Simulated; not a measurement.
# Al3NiPd2: one candidate of a structure search, part 2 of 2

Aim: relax a trial structure of Al3NiPd2 and see where it ends.

DFT PBE, scalar-relativistic, plane waves, PAW. Earlier steps stand in the parts before.

## Step 4: Full relaxation

The end of the coarse run is made exact in the group found at a tolerance of 0.06 Å and reduced to its primitive cell. The moments had died out, so spin is switched off.

input.yaml reads:

```yaml
crystal:
  lattice:
    - [2.9380426799, 0.0, 0.0]
    - [0.0, 2.9380426799, 0.0]
    - [0.0, 0.0, 9.5769895117]
  atoms:
    - { symbol: Al, position: [0.5, 0.5, 0.8504469081] }
    - { symbol: Al, position: [0.5, 0.5, 0.1495530919] }
    - { symbol: Al, position: [0.5, 0.5, 0.5] }
    - { symbol: Ni, position: [0.0, 0.0, 0.0] }
    - { symbol: Pd, position: [0.0, 0.0, 0.6755960555] }
    - { symbol: Pd, position: [0.0, 0.0, 0.3244039445] }
basis:
  ecutwfc: 420
kpoints:
  mp_grid: { grid: [12, 12, 4] }
hamiltonian:
  xc: pbe
scf:
  occupations: { method: gaussian, width: 0.1 }
output:
  forces: true
  stress: true
  eigenvalues: true
  write_density: true
  write_potential: true
  elf: true
  volumetric_format: npy
relax:
  adjacent_minimum: "off"
  f_tol: 0.01
  max_steps: 80
  cell: { stress_tol: 0.05 }
```

Started as:

```
$ dft run input.yaml --threads 1 --pin off --max-ram 2560MiB --backend cpu --events-out ev --progress --plain --runs-dir out
```

The log of the run:

```text
Warning: RAYON_NUM_THREADS=1 ignored (pool sized by the plan → 1); use --threads N
Engine: dft, x86_64-unknown-linux-gnu
Pseudopotentials: kind: paw
Pseudopotential: Al, paw, valence charge 3, recommended cutoff 420 eV (normal), Al.paw
Pseudopotential: Ni, paw, valence charge 18, recommended cutoff 420 eV (normal), Ni.paw
Pseudopotential: Pd, paw, valence charge 18, recommended cutoff 420 eV (normal), Pd.paw
Functional definition: PBE
  parameter kappa = 0.804
  parameter beta = 0.06672455060314922
  exchange = pbe_x(kappa = kappa, mu = beta*pi^2/3)
  correlation = pbe_c(beta = beta)
Crystal: 6 atoms, lattice volume = 82.669 Å³
Basis set: ecut = 420 eV, 1589 PW (Γ), exchange–correlation on 40×40×144 points (8 copies of the dense FFT grid, shifted against one another)
Bands: 38, of which v1, the nominal top of the filled ones, is band 32 counted from 1 (31 counted from 0)
Symmetry: 16 space group operations
Space group: P4/mmm (ITA 123), of the structure as read, at distance tolerance 4.4e-5 Å
k-points: 84 of 576
Non-local potential: Al, projectors of the file, l = 0: 2, l = 1: 2, l = 2: 1
Non-local potential: Ni, projectors of the file, l = 0: 3, l = 1: 2, l = 2: 3, l = 3: 1
Non-local potential: Pd, projectors of the file, l = 0: 2, l = 1: 2, l = 2: 2, l = 3: 1
PAW form: soft (Blöchl's): semilocal exchange-correlation on the pseudo side does not see the compensation charge
PAW one-centre angular grid: Al, 110 points (default); XC on 64 Gauss nodes
PAW one-centre angular grid: Ni, 590 points (default); XC on 64 Gauss nodes
PAW one-centre angular grid: Pd, 590 points (default); XC on 64 Gauss nodes
Initial density: superposition of atomic densities (neutral atoms: chi_scale 0, normalization atom), corrected by the library's trained network
Initial wavefunctions: pseudopotential atomic-orbital guess
Functional: x = pbe(κ = 0.804, μ = 0.2195149727645171), c = pbe(β = 0.06672455060314922)
SCF iter   1: F=—  HF=-21402.605013 eV  |F-HF|=—  |Δ(HF+E_count)|=         —  Δρ=3.45e-3  dr2=1.60e-2  ethr=1.77e-3  ⟨swp⟩=6.9  Hψ=13307  notcnv=0  defer=3
preconditioner: auto → Kerker (q_TF=auto, 2.607 Å⁻¹)  [metal: Δε(μ)=0.003 eV  Ē_g=7.172 eV  σ=0.100 eV  W_gap=0.02  n_scr=26 (ndim 8)  ℏωp=25.5 eV  f_vac=0.000  D(μ)=2.27/eV (n_scr^D=10)]
SCF iter   2: F=—  HF=-21402.604638 eV  |F-HF|=—  |Δ(HF+E_count)|=   3.75e-4  Δρ=1.21e-3  dr2=5.16e-3  ethr=2.53e-5  ⟨swp⟩=1.4  Hψ=3985  notcnv=0  defer=5
SCF iter   3: F=—  HF=-21402.604425 eV  |F-HF|=—  |Δ(HF+E_count)|=   2.13e-4  Δρ=8.36e-4  dr2=1.90e-3  ethr=8.19e-6  ⟨swp⟩=1.0  Hψ=3067  notcnv=0  defer=5
SCF iter   4: F=—  HF=-21402.604271 eV  |F-HF|=—  |Δ(HF+E_count)|=   1.54e-4  Δρ=2.19e-4  dr2=6.12e-5  ethr=3.02e-6  ⟨swp⟩=1.2  Hψ=3087  notcnv=0  defer=5
SCF iter   5: F=—  HF=-21402.604290 eV  |F-HF|=—  |Δ(HF+E_count)|=   1.90e-5  Δρ=6.73e-5  dr2=7.81e-6  ethr=9.72e-8  ⟨swp⟩=2.0  Hψ=5155  notcnv=0  defer=5
SCF iter   6: F=—  HF=-21402.604289 eV  |F-HF|=—  |Δ(HF+E_count)|=   6.91e-7  Δρ=1.81e-5  dr2=4.99e-7  ethr=1.24e-8  ⟨swp⟩=1.8  Hψ=4111  notcnv=0  defer=5
SCF iter   7: F=-21402.604289 eV  HF=-21402.604289 eV  |F-HF|=4.47e-8  |Δ(HF+E_count)|=   2.14e-8  Δρ=7.08e-6  dr2=5.05e-8  ethr=1.59e-10  ⟨swp⟩=11.9  Hψ=22183  notcnv=0
SCF 1 converged in 7 iterations: F = -21402.604289 eV  dr2 = 5.05e-8
relax step   1: F+E_penalty+E_count = -21402.60428919 eV  Δ(F+E_penalty+E_count) = +0.000e0 eV  max|allowed force component| = 1.933e-2 eV/Å  Δτ_max = 0.0000 Å  P = -0.149 GPa  Ω = 82.669 Å³  (7 SCF iters, dr2 threshold 1.00e-7 eV, accepted)
Crystal: 6 atoms, lattice volume = 82.563 Å³
Basis set: ecut = 420 eV, 1579 PW (Γ), exchange–correlation on 40×40×144 points (8 copies of the dense FFT grid, shifted against one another)
Initial density: handed on by an earlier stage of this run
Initial wavefunctions: those handed on with the density
iter 1 solved again at ethr=7.45e-5 eV; its pass at ethr=3.10e-3 eV (dr2=4.69e-2 eV) is discarded
SCF iter   1: F=—  HF=-21402.623095 eV  |F-HF|=—  |Δ(HF+E_count)|=         —  Δρ=5.07e-3  dr2=4.68e-2  ethr=7.45e-5  ⟨swp⟩=1.1  Hψ=15152  notcnv=0
preconditioner: auto → Kerker (q_TF=auto, 2.608 Å⁻¹)  [metal: Δε(μ)=0.010 eV  Ē_g=7.170 eV  σ=0.100 eV  W_gap=0.06  n_scr=26 (ndim 8)  ℏωp=25.5 eV  f_vac=0.000  D(μ)=2.17/eV (n_scr^D=10)]
SCF iter   2: F=—  HF=-21402.621276 eV  |F-HF|=—  |Δ(HF+E_count)|=   1.82e-3  Δρ=2.01e-3  dr2=1.50e-2  ethr=7.43e-5  ⟨swp⟩=1.0  Hψ=3192  notcnv=0
SCF iter   3: F=—  HF=-21402.620323 eV  |F-HF|=—  |Δ(HF+E_count)|=   9.54e-4  Δρ=9.67e-4  dr2=2.93e-3  ethr=2.38e-5  ⟨swp⟩=1.0  Hψ=3192  notcnv=0
SCF iter   4: F=—  HF=-21402.620150 eV  |F-HF|=—  |Δ(HF+E_count)|=   1.72e-4  Δρ=3.38e-4  dr2=1.54e-4  ethr=4.65e-6  ⟨swp⟩=1.3  Hψ=3305  notcnv=0
SCF iter   5: F=—  HF=-21402.620071 eV  |F-HF|=—  |Δ(HF+E_count)|=   7.96e-5  Δρ=1.47e-4  dr2=2.13e-5  ethr=2.45e-7  ⟨swp⟩=2.0  Hψ=5128  notcnv=0
SCF iter   6: F=—  HF=-21402.620069 eV  |F-HF|=—  |Δ(HF+E_count)|=   1.93e-6  Δρ=3.50e-5  dr2=2.31e-6  ethr=3.37e-8  ⟨swp⟩=2.4  Hψ=4805  notcnv=0
SCF iter   7: F=-21402.620068 eV  HF=-21402.620069 eV  |F-HF|=1.14e-7  |Δ(HF+E_count)|=   2.19e-7  Δρ=1.47e-5  dr2=1.52e-7  ethr=9.52e-10  ⟨swp⟩=10.2  Hψ=23186  notcnv=0
SCF 2 converged in 7 iterations: F = -21402.620068 eV  dr2 = 1.52e-7
  Residual-converged pass: ⟨swp⟩=1.0  Hψ=3528  notcnv=0  max |occ|·‖R‖ = 7.1e-9 eV (tolerance 1.0e-8 eV)  dr2=1.52e-7  dr2_onsite=3.33e-8  max |Δocc| = 1.7e-10
relax step   2: F+E_penalty+E_count = -21402.62006844 eV  Δ(F+E_penalty+E_count) = -1.578e-2 eV  max|allowed force component| = 1.054e-2 eV/Å  Δτ_max = 0.0042 Å  P = +0.001 GPa  Ω = 82.563 Å³  energy of the carried Pulay correction = +4.338e-5 eV  (7 SCF iters, dr2 threshold 6.00e-7 eV, accepted)
Crystal: 6 atoms, lattice volume = 82.419 Å³
Basis set: ecut = 420 eV, 1575 PW (Γ), exchange–correlation on 40×40×144 points (8 copies of the dense FFT grid, shifted against one another)
iter 1 solved again at ethr=1.91e-4 eV; its pass at ethr=3.10e-3 eV (dr2=1.21e-1 eV) is discarded
SCF iter   1: F=—  HF=-21402.637755 eV  |F-HF|=—  |Δ(HF+E_count)|=         —  Δρ=8.81e-3  dr2=1.21e-1  ethr=1.91e-4  ⟨swp⟩=2.0  Hψ=17066  notcnv=0
preconditioner: auto → Kerker (q_TF=auto, 2.609 Å⁻¹)  [metal: Δε(μ)=0.007 eV  Ē_g=7.182 eV  σ=0.100 eV  W_gap=0.04  n_scr=26 (ndim 8)  ℏωp=25.5 eV  f_vac=0.000  D(μ)=2.38/eV (n_scr^D=18)]
SCF iter   2: F=—  HF=-21402.632371 eV  |F-HF|=—  |Δ(HF+E_count)|=   5.38e-3  Δρ=3.47e-3  dr2=3.62e-2  ethr=1.91e-4  ⟨swp⟩=1.2  Hψ=3214  notcnv=0
SCF iter   3: F=—  HF=-21402.629972 eV  |F-HF|=—  |Δ(HF+E_count)|=   2.40e-3  Δρ=1.67e-3  dr2=7.65e-3  ethr=5.75e-5  ⟨swp⟩=1.3  Hψ=3226  notcnv=0
SCF iter   4: F=—  HF=-21402.629544 eV  |F-HF|=—  |Δ(HF+E_count)|=   4.27e-4  Δρ=5.28e-4  dr2=5.82e-4  ethr=1.21e-5  ⟨swp⟩=1.6  Hψ=3591  notcnv=0
SCF iter   5: F=—  HF=-21402.629255 eV  |F-HF|=—  |Δ(HF+E_count)|=   2.89e-4  Δρ=2.22e-4  dr2=7.37e-5  ethr=9.23e-7  ⟨swp⟩=2.0  Hψ=4769  notcnv=0
SCF iter   6: F=—  HF=-21402.629249 eV  |F-HF|=—  |Δ(HF+E_count)|=   6.05e-6  Δρ=5.66e-5  dr2=6.33e-6  ethr=1.17e-7  ⟨swp⟩=2.2  Hψ=4506  notcnv=0
SCF iter   7: F=-21402.629248 eV  HF=-21402.629249 eV  |F-HF|=1.22e-7  |Δ(HF+E_count)|=   5.95e-7  Δρ=1.79e-5  dr2=1.93e-7  ethr=9.52e-10  ⟨swp⟩=10.2  Hψ=26972  notcnv=0
SCF 3 converged in 7 iterations: F = -21402.629248 eV  dr2 = 1.93e-7
relax step   3: F+E_penalty+E_count = -21402.62924839 eV  Δ(F+E_penalty+E_count) = -9.180e-3 eV  max|allowed force component| = 3.647e-2 eV/Å  Δτ_max = 0.0088 Å  P = +0.234 GPa  Ω = 82.419 Å³  energy of the carried Pulay correction = +1.022e-4 eV  (7 SCF iters, dr2 threshold 6.00e-7 eV, accepted)
[... 11 lines left out ...]
relax step   4: F+E_penalty+E_count = -21402.62570802 eV  Δ(F+E_penalty+E_count) = +3.540e-3 eV  max|allowed force component| = 1.413e-1 eV/Å  Δτ_max = 0.0192 Å  P = -1.022 GPa  Ω = 83.111 Å³  energy of the carried Pulay correction = -1.797e-4 eV  (7 SCF iters, dr2 threshold 6.00e-7 eV, rejected (line search))
[... 15 lines left out ...]
relax step   5: F+E_penalty+E_count = -21402.62986719 eV  Δ(F+E_penalty+E_count) = -6.188e-4 eV  max|allowed force component| = 1.151e-2 eV/Å  Δτ_max = 0.0037 Å  P = +0.038 GPa  Ω = 82.524 Å³  energy of the carried Pulay correction = +5.946e-5 eV  (10 SCF iters, accepted)
[... 10 lines left out ...]
relax step   6: F+E_penalty+E_count = -21402.63000223 eV  Δ(F+E_penalty+E_count) = -1.350e-4 eV  max|allowed force component| = 1.844e-3 eV/Å  Δτ_max = 0.0014 Å  P = -0.018 GPa  Ω = 82.553 Å³  energy of the carried Pulay correction = +4.745e-5 eV  (6 SCF iters, dr2 threshold 7.54e-8 eV, accepted)
Basis set: ecut = 420 eV, 1551 PW (Γ), exchange–correlation on 48×48×128 points (8 copies of the dense FFT grid, shifted against one another)
Initial wavefunctions: pseudopotential atomic-orbital guess (no wavefunctions were taken with the density)
iter 1 solved again at ethr=8.05e-8 eV; its pass at ethr=3.10e-3 eV (dr2=5.07e-5 eV) is discarded
SCF iter   1: F=—  HF=-21402.629964 eV  |F-HF|=—  |Δ(HF+E_count)|=         —  Δρ=3.14e-4  dr2=2.52e-6  ethr=8.05e-8  ⟨swp⟩=3.1  Hψ=21711  notcnv=0
preconditioner: auto → Kerker (q_TF=auto, 2.608 Å⁻¹)  [metal: Δε(μ)=0.020 eV  Ē_g=7.176 eV  σ=0.100 eV  W_gap=0.11  n_scr=26 (ndim 8)  ℏωp=25.5 eV  f_vac=0.000  D(μ)=2.22/eV (n_scr^D=10)]
SCF iter   2: F=—  HF=-21402.630074 eV  |F-HF|=—  |Δ(HF+E_count)|=   1.10e-4  Δρ=1.60e-4  dr2=7.09e-7  ethr=4.00e-9  ⟨swp⟩=2.1  Hψ=4314  notcnv=0
SCF iter   3: F=—  HF=-21402.630113 eV  |F-HF|=—  |Δ(HF+E_count)|=   3.95e-5  Δρ=6.81e-6  dr2=1.70e-8  ethr=1.13e-9  ⟨swp⟩=2.3  Hψ=5281  notcnv=0
SCF iter   4: F=—  HF=-21402.630113 eV  |F-HF|=—  |Δ(HF+E_count)|=   1.70e-8  Δρ=1.96e-6  dr2=2.51e-9  ethr=2.70e-11  ⟨swp⟩=2.0  Hψ=4183  notcnv=0
SCF iter   5: F=—  HF=-21402.630113 eV  |F-HF|=—  |Δ(HF+E_count)|=   3.22e-9  Δρ=6.49e-7  dr2=4.35e-10  ethr=3.98e-12  ⟨swp⟩=1.8  Hψ=4471  notcnv=0
SCF iter   6: F=—  HF=-21402.630113 eV  |F-HF|=—  |Δ(HF+E_count)|=  4.73e-11  Δρ=3.68e-7  dr2=2.11e-10  ethr=1.00e-12  ⟨swp⟩=2.1  Hψ=3768  notcnv=0
SCF iter   7: F=—  HF=-21402.630113 eV  |F-HF|=—  |Δ(HF+E_count)|=  7.28e-12  Δρ=2.62e-7  dr2=6.75e-11  ethr=1.00e-12  ⟨swp⟩=1.0  Hψ=3192  notcnv=0
SCF iter   8: F=-21402.630113 eV  HF=-21402.630113 eV  |F-HF|=3.64e-12  |Δ(HF+E_count)|=  7.28e-12  Δρ=5.56e-8  dr2=3.61e-12  ethr=1.00e-12  ⟨swp⟩=5.0  Hψ=13168  notcnv=0
SCF 7 converged in 8 iterations: F = -21402.630113 eV  dr2 = 3.61e-12
relax step   7: F+E_penalty+E_count = -21402.63011341 eV  Δ(F+E_penalty+E_count) = -1.112e-4 eV  max|allowed force component| = 2.187e-3 eV/Å  Δτ_max = 0.0000 Å  P = -0.017 GPa  Ω = 82.553 Å³  stress off target by 2.63e-2 GPa  SCF on the basis re-selected at this cell (its energy is not comparable with the rows above)  (8 SCF iters)
basis re-selected at this cell: Δ(F+E_penalty+E_count) = -1.112e-4 eV, ΔP = +0.001 GPa vs the last step (what re-selecting the basis moved, of the pressure what is left beyond the Pulay correction that the steps carried, after the strain that the cell walked since its last selection, with what the two solves' SCF thresholds leave and, on support functions, any second-order correction that the steps lacked; it is no measure of the basis error at this ecutwfc). The dense FFT grid was sized anew with the basis: this SCF ran on 24×24×64 points, the steps before it on 20×20×72, so part of this shift can come from that change (see relax.cell in the input reference). This SCF's stress stands 2.63e-2 GPa from its target on what of the cell is left free (relax.cell.stress_tol is 5.00e-2 GPa) and its largest allowed force component is 2.19e-3 eV/Å (relax.f_tol is 1.00e-2 eV/Å): within both
SCF converged after 8 iterations
Free energy (F): -21402.630113 eV
Harris-Foulkes:  -21402.630113 eV  (|F-HF|=3.64e-12)
Internal energy: -21402.619018 eV  (E = F + TS)
E sigma→0 (E₀):  -21402.624566 eV
Entropy (-TS):   -0.011096 eV (-1.849 meV/atom)
Fermi energy:    14.837575 eV
--- Per-component energies (eV) ---
  E_band       = -753.203720
  E_kinetic    = 1388.882529
  E_local      = -9483.072685  (includes V_loc(G=0)·N_el)
  E_nonlocal   = 1099.841353
  E_hartree    = 4034.815559
  E_xc         = -545.993619
  E_vxc        = -625.804246  (∫ρ·V_xc dr)
  E_paw        = -10536.032256  (= ΣΔE_a)
  E_vpaw       = -1202.682822  (= ΣTr[D̂ρ^β])
  E_aug_tail   = 0.000964  (compensation charges beyond the density's cutoff)
  E_ewald      = -7361.060864
  E_smearing   = -0.011096  (= −TS)
  E_closure    = 0.000000  (closes the sum)
  Σ components = -21402.630113   (vs F -21402.630113, Δ=0.00e0)
--- Forces (eV/Å), atoms counted from 1 ---
  atom   1  Al     0.00000000    -0.00000000    -0.00155689
  atom   2  Al    -0.00000000     0.00000000     0.00155689
  atom   3  Al     0.00000000     0.00000000     0.00000000
  atom   4  Ni     0.00000000     0.00000000     0.00000000
  atom   5  Pd     0.00000000    -0.00000000    -0.00218669
  atom   6  Pd    -0.00000000     0.00000000     0.00218669
  max |Σ_I F_I| component: 1.48e-31 eV/Å
--- Stress (GPa, compression-positive) ---
       -0.011581       0.000000       0.000000
        0.000000      -0.011581      -0.000000
        0.000000      -0.000000      -0.026349
  P = ⅓ Tr σ = -0.0165 GPa (-0.165 kbar)
--- Band table (eV; the first three rows and the last of 84) ---
  k-point 0: bands = ["-88.3892", "-70.3474", "-70.3463", "-48.8108", "-48.8108", "-48.7716", "-36.1175", "-36.0965", "-36.0399", "-36.0399", "-36.0384", "-36.0384", "4.2039", "5.9064", "6.1919", "9.5228", "9.5519", "9.8085", "10.0091", "10.9924", "11.3578", "11.3578", "11.7094", "11.7094", "12.0193", "12.2803", "12.3283", "13.0627", "13.0627", "13.2989", "14.1745", "14.4840", "19.1246", "19.7248", "19.7248", "21.8672", "22.0435", "22.0435"]
  k-point 1: bands = ["-88.3892", "-70.3474", "-70.3463", "-48.8108", "-48.8108", "-48.7716", "-36.1175", "-36.0965", "-36.0399", "-36.0399", "-36.0384", "-36.0384", "4.3153", "5.2764", "6.9872", "8.9320", "9.7480", "9.8128", "10.0040", "10.9944", "11.3405", "11.3405", "11.7372", "11.7372", "12.0206", "12.2810", "12.3276", "13.0483", "13.0483", "13.2989", "13.9078", "15.2613", "18.3334", "19.8847", "19.8847", "21.2728", "21.2728", "21.8897"]
  k-point 2: bands = ["-88.3892", "-70.3474", "-70.3463", "-48.8108", "-48.8108", "-48.7716", "-36.1175", "-36.0965", "-36.0399", "-36.0399", "-36.0384", "-36.0384", "4.5472", "4.8285", "7.9925", "7.9944", "9.7895", "9.8173", "9.9986", "10.9940", "11.3251", "11.3251", "11.7633", "11.7633", "12.0220", "12.2816", "12.3269", "13.0336", "13.0336", "13.2989", "13.8217", "16.2338", "17.2500", "20.1754", "20.1754", "20.7213", "20.7213", "21.9173"]
  k-point 83: bands = ["-88.3877", "-70.3360", "-70.3350", "-48.8236", "-48.8236", "-48.7693", "-36.1205", "-36.1205", "-36.1186", "-36.1186", "-36.1001", "-36.0804", "8.2167", "8.5778", "9.2729", "9.2729", "10.0914", "10.0914", "10.1905", "10.7594", "11.3974", "11.5736", "11.5736", "13.1716", "13.1870", "13.2427", "13.2427", "13.5010", "13.7819", "14.0149", "14.0149", "16.3125", "16.5005", "16.7907", "17.0345", "17.1836", "17.1836", "17.4286"]
--- Relaxed structure (6 steps of the walk, 5 accepted, 1 SCFs on fresh bases) ---
  F+E_penalty+E_count = -21402.63011341 eV   max|allowed force component| = 2.187e-3 eV/Å   (the final SCF, on the basis selected at the relaxed cell)
  cell:  # Å, volume = 82.5533 Å³
    - [2.9940132453680683, 6.494616618616397e-35, -4.302685931796583e-33]
    - [5.845154956754758e-34, 2.9940132453680683, -1.1040848251647874e-33]
    - [-1.3866469833488303e-32, -3.5989296081261117e-33, 9.209303405941013]
  atoms:
    - { symbol: Al, position: [0.5, 0.5, 0.8489879136283544] }
    - { symbol: Al, position: [0.5, 0.5, 0.15101208637164576] }
    - { symbol: Al, position: [0.5, 0.5, 0.5] }
    - { symbol: Ni, position: [-5.156073308385487e-34, -7.489099882950226e-35, -7.547272004847021e-21] }
    - { symbol: Pd, position: [1.524545232446882e-34, 1.3891943536773406e-34, 0.6740714102343724] }
    - { symbol: Pd, position: [8.243571254245919e-34, 1.3891943536773402e-34, 0.32592858976562755] }
```

Run time: 2.2 min. Hardware: 1 thread of Intel Xeon Platinum 8259CL at 2.50GHz (Skylake/Cascade Lake), shared host; peak memory 0.57 GiB.

The steps of the relaxation:

```
step  E - E(step 1) (eV/cell)  largest force component (eV/Å)  pressure (GPa)  volume (Å³)
   1                   0.0000                          0.0193           -0.15        82.67
   2                  -0.0158                          0.0105            0.00        82.56
   3                  -0.0250                          0.0365            0.23        82.42
   4                  -0.0214                          0.1413           -1.02        83.11
   5                  -0.0256                          0.0115            0.04        82.52
   6                  -0.0257                          0.0018           -0.02        82.55
   7                  -0.0258                          0.0022           -0.02        82.55
```

Step 1 is the start. Step 7 repeats the geometry before it on a plane-wave basis chosen anew for that cell, so its energy need not be comparable with the rows above. Step 4 was tried and not accepted.

|  | before | after | change |
| --- | --- | --- | --- |
| a (Å) | 2.938 | 2.994 | +1.9 % |
| b (Å) | 2.938 | 2.994 | +1.9 % |
| c (Å) | 9.577 | 9.209 | -3.8 % |
| volume (Å³/atom) | 13.78 | 13.76 | -0.1 % |
| shortest distance (Å) | 2.523 | 2.533 | +0.4 % |
| space group (0.01 Å) | P4/mmm | P4/mmm | same |

The run keeps the 16 symmetry operations of the start, so it could not have lowered the symmetry.

Density in a lattice plane of the grid's cell (edges 2.99 and 9.21 Å, at 0.000 of the third edge), which holds Ni and Pd.

Ten even steps from ' ' (0.19 e/Å³) to '@' (60.72 e/Å³):
```
..              
                
                
                
                
::..          ..
::..          ..
                
                
                
                
                
::..          ..
::..          ..
                
                
                
                
..              
@@--          --
```
Columns run along the first of these edges and rows up along the second, over one cell in 8 and 20 even steps from the bottom left corner. Atoms in the plane (fractional): Ni at (1.00, 1.00), Pd at (0.00, 0.67), Pd at (0.00, 0.33).

ELF in the same plane.

Ten even steps from ' ' (0.18) to '@' (0.73):
```
==::  ..--..  ::
    ..--==--..  
..::--==++==--::
    ..--==--..  
++==....::....==
--++==      ==++
::++==      ==++
**==....::....==
    ..--==--..  
  ..::======::..
    ..--==--..  
**==....::....==
::++==      ==++
--++==      ==++
++==....::....==
    ..--==--..  
..::--==++==--::
    ..--==--..  
==::  ..--..  ::
@@++    ::    ++
```
Columns run along the first of these edges and rows up along the second, over one cell in 8 and 20 even steps from the bottom left corner. Atoms in the plane (fractional): Ni at (1.00, 1.00), Pd at (0.00, 0.67), Pd at (0.00, 0.33).

Both are smooth fields of the valence electrons: close to the nuclei they are not physical.

The highest ELF values outside the cores: 0.55 on the Al–Al line, 1.4 Å from Al; 0.54 on the Al–Ni line, 1.1 Å from Al; 0.52 on the Al–Pd line, 1.0 Å from Al.

## Step 5: Outcome

This closing draws on all 2 parts. Changes of volume or cell count from the first structure of part 1.

```
                              quantity                                                                      value
symmetry at the end (tolerance 0.05 Å)                                               space group P4/mmm (No. 123)
                     conventional cell  a = 2.994 Å, b = 2.994 Å, c = 9.209 Å, α = 90.00°, β = 90.00°, γ = 90.00°
                                volume                                                              13.76 Å³/atom
              energy over the elements                                                              -0.78 eV/atom
                       gap on the mesh                                                               none (metal)
```

In words: The space group P4/mmm (No. 123) is kept, and the volume per atom shrinks by 4.7 % from the first guess. A negative formation energy is needed for stability but isn't enough; other structures and compounds were not set against it here. No finished test with a distortion of lower symmetry is shown, so the end may be a saddle point. A spin-polarised run here lost its starting moments, which speaks against magnetism, though one start doesn't rule it out. Other magnetic orders were not searched.
